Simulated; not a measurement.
# An interface of Ag on MoS2, part 2 of 3

The task, for MoS2: strain Ag to the base's plane, then build the interface, and read its line-up and energy.

DFT PBE+D3(BJ), scalar-relativistic, plane waves, PAW. The steps go on from the part before.

## Step 6: Relaxing the stack

Input file input.yaml:

```yaml
crystal:
  lattice:
    - [5.4610674349, 0.0, 0.0]
    - [-2.7305337175, 4.7294231304, 0.0]
    - [0.0, 0.0, 18.999987551]
  atoms:
    - { symbol: S, position: [0.3333333333, 0.3333333333, 0.0263158067] }
    - { symbol: S, position: [0.6666666667, 0.0, 0.0263158067] }
    - { symbol: S, position: [0.0, 0.6666666667, 0.0263158067] }
    - { symbol: Mo, position: [-0.3333333333, -0.3333333333, 0.1086517603] }
    - { symbol: Mo, position: [0.0, 0.3333333333, 0.1086517603] }
    - { symbol: Mo, position: [0.3333333333, 0.0, 0.1086517603] }
    - { symbol: S, position: [0.3333333333, 0.3333333333, 0.1909070942] }
    - { symbol: S, position: [-0.3333333333, 0.0, 0.1909070942] }
    - { symbol: S, position: [0.0, -0.3333333333, 0.1909070942] }
    - { symbol: S, position: [0.0, 0.0, 0.3419231185] }
    - { symbol: S, position: [0.3333333333, -0.3333333333, 0.3419231185] }
    - { symbol: S, position: [-0.3333333333, 0.3333333333, 0.3419231185] }
    - { symbol: Mo, position: [-0.6666666667, -0.6666666667, 0.4242590721] }
    - { symbol: Mo, position: [-0.3333333333, 0.0, 0.4242590721] }
    - { symbol: Mo, position: [0.0, -0.3333333333, 0.4242590721] }
    - { symbol: S, position: [0.0, 0.0, 0.5065144059] }
    - { symbol: S, position: [-0.6666666667, -0.3333333333, 0.5065144059] }
    - { symbol: S, position: [-0.3333333333, -0.6666666667, 0.5065144059] }
    - { symbol: Ag, position: [-0.3333333333, -0.6666666667, 0.6423039686] }
    - { symbol: Ag, position: [0.1666666667, -0.6666666667, 0.6423039686] }
    - { symbol: Ag, position: [-0.3333333333, -1.1666666667, 0.6423039686] }
    - { symbol: Ag, position: [0.1666666667, -1.1666666667, 0.6423039686] }
    - { symbol: Ag, position: [-0.5001506707, -0.4998493293, 0.7711519515] }
    - { symbol: Ag, position: [-0.0001506707, -0.4998493293, 0.7711519515] }
    - { symbol: Ag, position: [-0.5001506707, -0.9998493293, 0.7711519515] }
    - { symbol: Ag, position: [-0.0001506707, -0.9998493293, 0.7711519515] }
    - { symbol: Ag, position: [-0.666968008, -0.333031992, 0.8999999345] }
    - { symbol: Ag, position: [-0.1669680081, -0.333031992, 0.8999999345] }
    - { symbol: Ag, position: [-0.666968008, -0.833031992, 0.8999999345] }
    - { symbol: Ag, position: [-0.166968008, -0.833031992, 0.8999999345] }
basis:
  ecutwfc: 420
kpoints:
  mp_grid: { grid: [9, 9, 2] }
hamiltonian:
  xc: pbe
  dispersion: d3bj
scf:
  occupations: { method: gaussian, width: 0.1 }
output:
  forces: true
  stress: true
  eigenvalues: true
  populations: true
  write_density: true
  write_potential: true
  elf: true
  volumetric_format: npy
relax:
  adjacent_minimum: "off"
  f_tol: 0.02
  max_steps: 70
  cell: { fix: [a, b, gamma, alpha, beta], stress_tol: 0.15 }
```

Launch:

```sh
dft run input.yaml --threads 8 --pin off --max-ram 20480MiB --backend cpu --events-out ev --progress --plain --runs-dir out
```

The log of the run:

```text
Warning: RAYON_NUM_THREADS=8 ignored (pool sized by the plan → 8); use --threads N
Engine: dft, x86_64-unknown-linux-gnu
Pseudopotentials: kind: paw
Pseudopotential: S, paw, valence charge 6, recommended cutoff 420 eV (normal), S.paw
Pseudopotential: Mo, paw, valence charge 14, recommended cutoff 420 eV (normal), Mo.paw
Pseudopotential: Ag, paw, valence charge 19, recommended cutoff 420 eV (normal), Ag.paw
Functional definition: PBE
  parameter kappa = 0.804
  parameter beta = 0.06672455060314922
  exchange = pbe_x(kappa = kappa, mu = beta*pi^2/3)
  correlation = pbe_c(beta = beta)
Crystal: 30 atoms, lattice volume = 490.726 Å³
Basis set: ecut = 420 eV, 9489 PW (Γ), exchange–correlation on 80×80×256 points (8 copies of the dense FFT grid, shifted against one another)
Bands: 231, of which v1, the nominal top of the filled ones, is band 192 counted from 1 (191 counted from 0)
Symmetry: 1 space group operations
Space group: P1 (ITA 1), of the structure as read, at distance tolerance 7.9e-5 Å
k-points: 82 of 162 (time reversal used)
Non-local potential: S, projectors of the file, l = 0: 2, l = 1: 2, l = 2: 2
Non-local potential: Mo, projectors of the file, l = 0: 3, l = 1: 2, l = 2: 2, l = 3: 1
Non-local potential: Ag, projectors of the file, l = 0: 3, l = 1: 2, l = 2: 2, l = 3: 1
PAW form: soft (Blöchl's): semilocal exchange-correlation on the pseudo side does not see the compensation charge
PAW one-centre angular grid: S, 110 points (default); XC on 64 Gauss nodes
PAW one-centre angular grid: Mo, 590 points (default); XC on 64 Gauss nodes
PAW one-centre angular grid: Ag, 590 points (default); XC on 64 Gauss nodes
Initial density: superposition of atomic densities (neutral atoms: chi_scale 0, normalization atom), corrected by the library's trained network
Initial wavefunctions: pseudopotential atomic-orbital guess
Functional: x = pbe(κ = 0.804, μ = 0.2195149727645171), c = pbe(β = 0.06672455060314922)
SCF iter   1: F=—  HF=-131674.542247 eV  |F-HF|=—  |Δ(HF+E_count)|=         —  Δρ=5.21e-3  dr2=5.87e-1  ethr=1.77e-3  ⟨swp⟩=5.3  Hψ=68665  notcnv=0  defer=248
preconditioner: auto → Kerker (q_TF=auto, 2.619 Å⁻¹)  [metal: Δε(μ)=0.012 eV  Ē_g=8.259 eV  σ=0.100 eV  W_gap=0.07  n_scr=134 (ndim 8)  ℏωp=26.0 eV  f_vac=0.010  D(μ)=15.91/eV (n_scr^D=122)]
SCF iter   2: F=—  HF=-131674.546859 eV  |F-HF|=—  |Δ(HF+E_count)|=   4.61e-3  Δρ=3.14e-3  dr2=3.38e-1  ethr=1.53e-4  ⟨swp⟩=1.0  Hψ=21812  notcnv=0  defer=370
SCF iter   3: F=—  HF=-131674.539108 eV  |F-HF|=—  |Δ(HF+E_count)|=   7.75e-3  Δρ=7.99e-4  dr2=6.35e-2  ethr=8.79e-5  ⟨swp⟩=2.0  Hψ=16705  notcnv=0  defer=370
SCF iter   4: F=—  HF=-131674.536975 eV  |F-HF|=—  |Δ(HF+E_count)|=   2.13e-3  Δρ=5.22e-4  dr2=7.56e-3  ethr=1.65e-5  ⟨swp⟩=2.0  Hψ=16729  notcnv=0  defer=370
SCF iter   5: F=—  HF=-131674.536969 eV  |F-HF|=—  |Δ(HF+E_count)|=   5.40e-6  Δρ=1.75e-4  dr2=1.63e-3  ethr=1.97e-6  ⟨swp⟩=1.9  Hψ=16591  notcnv=0  defer=370
SCF iter   6: F=—  HF=-131674.536882 eV  |F-HF|=—  |Δ(HF+E_count)|=   8.71e-5  Δρ=8.18e-5  dr2=4.17e-4  ethr=4.25e-7  ⟨swp⟩=1.7  Hψ=17173  notcnv=0  defer=370
SCF iter   7: F=—  HF=-131674.536859 eV  |F-HF|=—  |Δ(HF+E_count)|=   2.33e-5  Δρ=3.73e-5  dr2=5.02e-5  ethr=1.09e-7  ⟨swp⟩=2.0  Hψ=18115  notcnv=0  defer=370
SCF iter   8: F=—  HF=-131674.537751 eV  |F-HF|=—  |Δ(HF+E_count)|=   8.92e-4  Δρ=1.47e-5  dr2=2.94e-6  ethr=1.31e-8  ⟨swp⟩=2.0  Hψ=21158  notcnv=0  defer=490
SCF iter   9: F=—  HF=-131674.537752 eV  |F-HF|=—  |Δ(HF+E_count)|=   2.65e-7  Δρ=6.35e-6  dr2=5.00e-7  ethr=7.64e-10  ⟨swp⟩=2.0  Hψ=25197  notcnv=0  defer=490
SCF iter  10: F=—  HF=-131674.537752 eV  |F-HF|=—  |Δ(HF+E_count)|=   5.75e-8  Δρ=3.13e-6  dr2=1.21e-7  ethr=2.60e-11  ⟨swp⟩=15.0  Hψ=133818  notcnv=0
SCF iter  11: F=-131674.537752 eV  HF=-131674.537752 eV  |F-HF|=3.13e-8  |Δ(HF+E_count)|=  7.86e-10  Δρ=9.32e-7  dr2=3.71e-8  ethr=2.60e-11  ⟨swp⟩=7.0  Hψ=101314  notcnv=0
SCF 1 converged in 11 iterations: F = -131674.537752 eV  dr2 = 3.71e-8
relax step   1: F+E_penalty+E_count = -131674.53775165 eV  Δ(F+E_penalty+E_count) = +0.000e0 eV  max|allowed force component| = 3.908e-1 eV/Å  Δτ_max = 0.0000 Å  P = +5.046 GPa  Ω = 490.726 Å³  fix = [a, b, alpha, beta, gamma]  reactions: a +6.442, b +6.443 GPa; alpha +0.002, beta -0.002, gamma -3.721 GPa/rad  (11 SCF iters, dr2 threshold 1.00e-7 eV, accepted)
[... 16 lines left out ...]
relax step   2: F+E_penalty+E_count = -131674.65279703 eV  Δ(F+E_penalty+E_count) = -1.150e-1 eV  max|allowed force component| = 2.952e-1 eV/Å  Δτ_max = 0.1068 Å  P = +3.857 GPa  Ω = 492.926 Å³  energy of the carried Pulay correction = -5.967e-4 eV  fix = [a, b, alpha, beta, gamma]  reactions: a +5.769, b +5.769 GPa; alpha +0.001, beta -0.001, gamma -3.331 GPa/rad  (9 SCF iters, dr2 threshold 3.00e-6 eV, accepted)
[... 28 lines left out ...]
relax step   4: F+E_penalty+E_count = -131674.68703793 eV  Δ(F+E_penalty+E_count) = -9.380e-3 eV  max|allowed force component| = 1.009e-2 eV/Å  Δτ_max = 0.0325 Å  P = +3.753 GPa  Ω = 497.726 Å³  energy of the carried Pulay correction = -1.889e-3 eV  fix = [a, b, alpha, beta, gamma]  reactions: a +5.607, b +5.608 GPa; alpha +0.000, beta -0.000, gamma -3.238 GPa/rad  (8 SCF iters, dr2 threshold 1.62e-6 eV, accepted)
[... 12 lines left out ...]
relax step   5: F+E_penalty+E_count = -131674.68880776 eV  Δ(F+E_penalty+E_count) = -1.770e-3 eV  max|allowed force component| = 1.023e-2 eV/Å  Δτ_max = 0.0000 Å  P = +3.751 GPa  Ω = 497.726 Å³  fix = [a, b, alpha, beta, gamma]  reactions: a +5.606, b +5.607 GPa; alpha +0.000, beta -0.000, gamma -3.237 GPa/rad  stress off target by 3.99e-2 GPa on what of the cell is left free  SCF on the basis re-selected at this cell (its energy is not comparable with the rows above)  (7 SCF iters)
[... 1 line left out ...]
SCF converged after 7 iterations
Free energy (F): -131674.688808 eV
Harris-Foulkes:  -131674.688808 eV  (|F-HF|=7.57e-10)
Internal energy: -131674.616991 eV  (E = F + TS)
E sigma→0 (E₀):  -131674.652900 eV
Entropy (-TS):   -0.071816 eV (-2.394 meV/atom)
Fermi energy:    15.029238 eV
--- Per-component energies (eV) ---
  E_band       = -3835.067391
  E_kinetic    = 10294.455961
  E_local      = -105967.944140  (includes V_loc(G=0)·N_el)
  E_nonlocal   = 2155.510009
  E_hartree    = 50404.540306
  E_xc         = -4502.283082
  E_vxc        = -5266.778960  (∫ρ·V_xc dr)
  E_paw        = -73234.275675  (= ΣΔE_a)
  E_vpaw       = -5859.387375  (= ΣTr[D̂ρ^β])
  E_aug_tail   = 0.003950  (compensation charges beyond the density's cutoff)
  E_ewald      = -10809.103240
  E_disp       = -15.521080  (pairwise vdW)
  E_smearing   = -0.071816  (= −TS)
  E_closure    = 0.000000  (closes the sum)
  Σ components = -131674.688808   (vs F -131674.688808, Δ=0.00e0)
--- Forces (eV/Å), atoms counted from 1 ---
  atom   1  S     -0.00095844     0.00102094     0.00227691
  atom   2  S     -0.00052143    -0.00118552     0.00219531
  atom   3  S      0.00120635     0.00030774     0.00208502
  atom   4  Mo     0.00117465     0.00106308     0.00881299
  atom   5  Mo     0.00031829    -0.00145695     0.00930520
  atom   6  Mo    -0.00143029     0.00037275     0.00976891
  atom   7  S     -0.00025639     0.00049282    -0.00487885
  atom   8  S     -0.00020567    -0.00074644    -0.00487759
  atom   9  S      0.00094708    -0.00002199    -0.00487945
  atom  10  S     -0.00023289     0.00009699     0.00006569
  atom  11  S     -0.00019775     0.00013349     0.00099335
  atom  12  S     -0.00018899     0.00010315     0.00349492
  atom  13  Mo     0.00257036    -0.00064690    -0.00411803
  atom  14  Mo    -0.00066759     0.00248394    -0.00449825
  atom  15  Mo    -0.00174054    -0.00191505    -0.00430454
  atom  16  S      0.00011486    -0.00002257    -0.00265113
  atom  17  S      0.00006389    -0.00008968    -0.00182562
  atom  18  S      0.00006420    -0.00003519    -0.00181454
  atom  19  Ag    -0.00003963     0.00004757     0.01022879
  atom  20  Ag    -0.00138910     0.00333108    -0.00114250
  atom  21  Ag    -0.00223597    -0.00274794    -0.00127355
  atom  22  Ag     0.00338128    -0.00044753    -0.00119565
  atom  23  Ag     0.00208711     0.00313829    -0.00022835
  atom  24  Ag     0.00170700    -0.00334497    -0.00018486
  atom  25  Ag    -0.00377968     0.00021165    -0.00022836
  atom  26  Ag    -0.00005700     0.00001214    -0.00588835
  atom  27  Ag     0.00006392    -0.00001188    -0.00056143
  atom  28  Ag     0.00880915     0.00299957    -0.00148639
  atom  29  Ag    -0.00693865     0.00604054    -0.00165474
  atom  30  Ag    -0.00166809    -0.00918315    -0.00157922
  max |Σ_I F_I| component: 4.43e-5 eV/Å
--- Stress (GPa, compression-positive) ---
        5.606310       0.000076       0.000351
        0.000076       5.606809      -0.000234
        0.000351      -0.000234       0.039943
  P = ⅓ Tr σ = 3.7510 GPa (37.510 kbar)
--- Band table (eV; the first three rows and the last of 82) ---
[... 4 lines left out ...]
--- Relaxed structure (4 steps of the walk, 4 accepted, 1 SCFs on fresh bases) ---
  F+E_penalty+E_count = -131674.68880776 eV   max|allowed force component| = 1.023e-2 eV/Å   (the final SCF, on the basis selected at the relaxed cell)
  cell:  # Å, volume = 497.7256 Å³
    - [5.4610674349, -4.285659146742709e-112, 3.096580837467372e-113]
    - [-2.7305337175, 4.7294231304, -6.722675986830342e-113]
    - [1.0773534306965133e-112, -2.078757993663739e-112, 19.27099939412876]
  atoms:
    - { symbol: S, position: [0.3332892759373958, 0.33267237986677994, 0.031076228626093633] }
    - { symbol: S, position: [0.6673158354320131, 0.0006628927469662646, 0.03107519576053356] }
    - { symbol: S, position: [-0.000661898214617207, 0.6667055898639679, 0.031074540855080705] }
    - { symbol: Mo, position: [-0.3336076351973086, -0.33338675872019646, 0.11282580382398492] }
    - { symbol: Mo, position: [0.0001653748398260657, 0.33360135227394333, 0.11282512618758939] }
    - { symbol: Mo, position: [0.33338189927464057, -0.00017064622188129767, 0.11282455667501919] }
    - { symbol: S, position: [0.3332674282365237, 0.33304415497959594, 0.1940131859943519] }
    - { symbol: S, position: [-0.3330493690576777, 0.0002760134260080055, 0.1940131014107475] }
    - { symbol: S, position: [-0.0002813396319210626, -0.333273086519005, 0.19401296389348172] }
    - { symbol: S, position: [3.8474570017929435e-5, -4.295098636865686e-5, 0.3424153736863778] }
    - { symbol: S, position: [0.3333770677313707, -0.33337094633877445, 0.34239761766247556] }
    - { symbol: S, position: [-0.33329066390334144, 0.33329120735809065, 0.3424427295956198] }
    - { symbol: Mo, position: [-0.6669444026472391, -0.6666928575187606, 0.4236395135355992] }
    - { symbol: Mo, position: [-0.3333066336221488, -0.00036958047223371225, 0.42364202398980005] }
    - { symbol: Mo, position: [0.000371225600661107, -0.3330560658327446, 0.4236406497126983] }
    - { symbol: S, position: [4.6343866477862476e-5, -3.6556132335607025e-5, 0.5057174024011695] }
    - { symbol: S, position: [-0.6666297099500803, -0.3333789168670686, 0.5056805800288597] }
    - { symbol: S, position: [-0.33329842899446, -0.6667006885324541, 0.5047688885967797] }
    - { symbol: Ag, position: [-0.33346967686111983, -0.6665189105523716, 0.6392874492613714] }
    - { symbol: Ag, position: [0.16522698810999098, -0.6668597644009953, 0.6416398102194364] }
    - { symbol: Ag, position: [-0.3331270200699224, -1.1674718406233036, 0.6416510196242079] }
    - { symbol: Ag, position: [0.1674755306017932, -1.1652006995482707, 0.6416428450654446] }
    - { symbol: Ag, position: [-0.49966188159300906, -0.5001899896628209, 0.7679392749958995] }
    - { symbol: Ag, position: [-0.001028520529879201, -0.5003393263900526, 0.7679321119153982] }
    - { symbol: Ag, position: [-0.49980747006502807, -0.9989667313216412, 0.7679398039867539] }
    - { symbol: Ag, position: [-0.000160057395224511, -0.9998297817128474, 0.770042792548159] }
    - { symbol: Ag, position: [-0.6668608575347024, -0.33314777705868187, 0.8936199259972111] }
    - { symbol: Ag, position: [-0.16378329990756132, -0.333506273632554, 0.8965807684214903] }
    - { symbol: Ag, position: [-0.6665016310858008, -0.8297137980726609, 0.8965916307086806] }
    - { symbol: Ag, position: [-0.17029299603966988, -0.8362215953973302, 0.8965842763196868] }
--- Löwdin populations: 30 sites ---
  site symbol       q [e]
     0      S      6.1365
     1      S      6.1365
     2      S      6.1366
     3     Mo     13.7105
     4     Mo     13.7105
     5     Mo     13.7105
     6      S      6.0459
     7      S      6.0459
     8      S      6.0460
     9      S      6.0495
    10      S      6.0496
    11      S      6.0486
    12     Mo     13.7107
    13     Mo     13.7107
    14     Mo     13.7107
    15      S      6.1420
    16      S      6.1412
    17      S      6.1200
    18     Ag     18.8223
    19     Ag     18.8452
    20     Ag     18.8452
    21     Ag     18.8452
    22     Ag     18.8370
    23     Ag     18.8370
    24     Ag     18.8370
    25     Ag     18.8281
    26     Ag     18.8458
    27     Ag     18.8359
    28     Ag     18.8358
    29     Ag     18.8358
  spilling = 0.006740 (of n_electrons = 384.000000)
```

It took 9.9 min on 8 threads of Intel Xeon 6975P-C (Granite Rapids), shared host; peak memory 8.8 GiB.

The steps of the relaxation:

| step | energy from step 1 (eV/cell) | largest force component (eV/Å) | pressure (GPa) | volume (Å³) |
| --- | --- | --- | --- | --- |
| 1 | 0.0000 | 0.3908 | 5.05 | 490.73 |
| 2 | -0.1150 | 0.2952 | 3.86 | 492.93 |
| 3 | -0.1399 | 0.1611 | 3.73 | 498.13 |
| 4 | -0.1493 | 0.0101 | 3.75 | 497.73 |
| 5 | -0.1511 | 0.0102 | 3.75 | 497.73 |

Step 1 is the start. Step 5 repeats the geometry before it on a plane-wave basis chosen anew for that cell, so its energy need not be comparable with the rows above.

|  | before | after | change |
| --- | --- | --- | --- |
| a (Å) | 5.461 | 5.461 | 0.0 % |
| b (Å) | 5.461 | 5.461 | 0.0 % |
| c (Å) | 19.000 | 19.271 | +1.4 % |
| volume (Å³/atom) | 16.36 | 16.59 | +1.4 % |
| shortest distance (Å) | 2.399 | 2.400 | 0.0 % |
| space group (0.01 Å) | P3 | P3 | same |

Plane-averaged electrostatic potential energy of an electron across the stack, counted from the Fermi level:

(z (Å), V (eV)): (0.00, -3.62), (0.29, -7.78), (0.86, -9.27), (1.14, -7.94), (1.43, -8.51), (2.00, -19.00), (2.28, -19.57), (2.85, -9.40), (3.14, -7.63), (3.43, -9.02), (4.00, -7.96), (4.28, -4.18), (4.57, 0.68), (5.14, 3.52), (5.42, 3.12), (6.00, -3.09), (6.28, -7.45), (6.57, -9.05), (7.14, -7.90), (7.42, -8.52), (7.71, -14.06), (8.28, -19.56), (8.56, -15.30), (8.85, -9.40), (9.42, -9.11), (9.71, -9.33), (10.28, -4.70), (10.56, -0.02), (10.85, 1.81), (11.42, -1.02), (11.71, -6.50), (11.99, -11.94), (12.56, -13.86), (12.85, -9.56), (13.13, -3.77), (13.70, 0.32), (13.99, -3.14), (14.56, -13.58), (14.85, -15.00), (15.13, -12.63), (15.70, -1.87), (15.99, 0.56), (16.27, -0.48), (16.84, -10.92), (17.13, -14.46), (17.70, -10.70), (17.99, -4.96), (18.27, -0.04), (18.84, 1.53), (19.13, -1.16)

Site by site:

```tsv
atom	Löwdin electrons
S1	6.14
S2	6.14
S3	6.14
Mo4	13.71
Mo5	13.71
Mo6	13.71
S7	6.05
S8	6.05
S9	6.05
S10	6.05
S11	6.05
S12	6.05
Mo13	13.71
Mo14	13.71
Mo15	13.71
S16	6.14
S17	6.14
S18	6.12
Ag19	18.82
Ag20	18.85
Ag21	18.85
Ag22	18.85
Ag23	18.84
Ag24	18.84
Ag25	18.84
Ag26	18.83
Ag27	18.85
Ag28	18.84
Ag29	18.84
Ag30	18.84
```

The Löwdin counts miss 2.59 of the 384 electrons, which the atomic orbitals do not span, so they are no charges.

Density in a lattice plane of the grid's cell (edges 5.46 and 19.27 Å, at 0.000 of the third edge), which holds S and Mo and Ag.

Values in e/Å³, 12 rows by 6 columns:
```
 0.18  0.65  0.63  0.18  0.74  0.70
 0.30  0.18  0.18  0.26  0.18  0.18
12.45  0.78  0.86 13.77  0.84  0.79
 0.18  0.58  0.59  0.18  0.56  0.57
 0.15  0.14  0.12  0.08  0.11  0.14
 0.15  0.62  0.08  0.17  0.18  0.73
 0.26  0.24  0.17  0.88  6.49  0.99
 0.38  0.56  0.07  0.14  0.12  0.63
 0.05  0.04  0.02  0.11  0.40  0.12
 0.10  0.23  0.56  0.67  1.05  0.50
 0.14  0.44  4.19  0.62  0.55  0.30
 0.05  0.09  0.07  0.35  1.18  0.35
```
Columns run along the first of these edges and rows up along the second, over one cell in 6 and 12 even steps from the bottom left corner. Atoms in the plane (fractional): S at (0.67, 0.03), Mo at (0.33, 0.11), S at (0.67, 0.19), S at (0.00, 0.34), Mo at (0.67, 0.42), S at (0.00, 0.51), Ag at (0.50, 0.77), Ag at (1.00, 0.77).

ELF in the same plane.

Ten even steps from ' ' (0.01) to '@' (0.95):
```
............
::----::----
::....::....
++::::++::::
##::::##::::
............
::----::----
............
@@++      ++
  %%  ....%%
++==::..##::
++--::::##::
  ##  ....%%
@@##      **
      ==@@--
  ....%%  ##
....**==##++
==--++--::--
  ....%%::##
      ##@@##
```
Columns run along the first of these edges and rows up along the second, over one cell in 6 and 20 even steps from the bottom left corner. Atoms in the plane (fractional): S at (0.67, 0.03), Mo at (0.33, 0.11), S at (0.67, 0.19), S at (0.00, 0.34), Mo at (0.67, 0.42), S at (0.00, 0.51), Ag at (0.50, 0.77), Ag at (1.00, 0.77).

Both are smooth fields of the valence electrons: close to the nuclei they are not physical.

Maxima of ELF outside the ion cores: 0.95 beside S, off the lines to its neighbours, 0.8 Å from S; 0.91 in the shell around S, 0.8 Å from S; 0.87 on the S–Mo line, 0.8 Å from S.

The plane's vectors are held, so a pressure remains.

## Step 7: Line-up and energies

The line-up uses the running mean of the potential in each layer's middle and the two bulk runs.

```tsv
quantity	value
distance across the interface (one of the two)	2.57 Å
slope of the mean potential in base and film	-0.001, -0.003 eV/Å
barrier for holes, Fermi level over the valence top	0.50 eV
barrier for electrons, conduction bottom over the Fermi level	0.27 eV
excess energy, both interfaces	1.44 J/m²
```

## Step 8: The interface cell

12 atoms of Ag (111) lie on 18 atoms of MoS2 (001), repeated as a superlattice. The planes that meet are S and Ag at one interface, S and Ag at the other. The film is shifted by (0.5, 0.5) of the plane's vectors.

The stack as built. Layers, bottom to top:

```tsv
plane	atoms per cell	height over the lowest (Å)
1	S3	0.00
2	Mo3	1.56
3	S3	3.13
4	S3	6.00
5	Mo3	7.56
6	S3	9.12
7	Ag4	11.70
8	Ag4	14.15
9	Ag4	16.60
```

(Continued in part 3 of 3.)
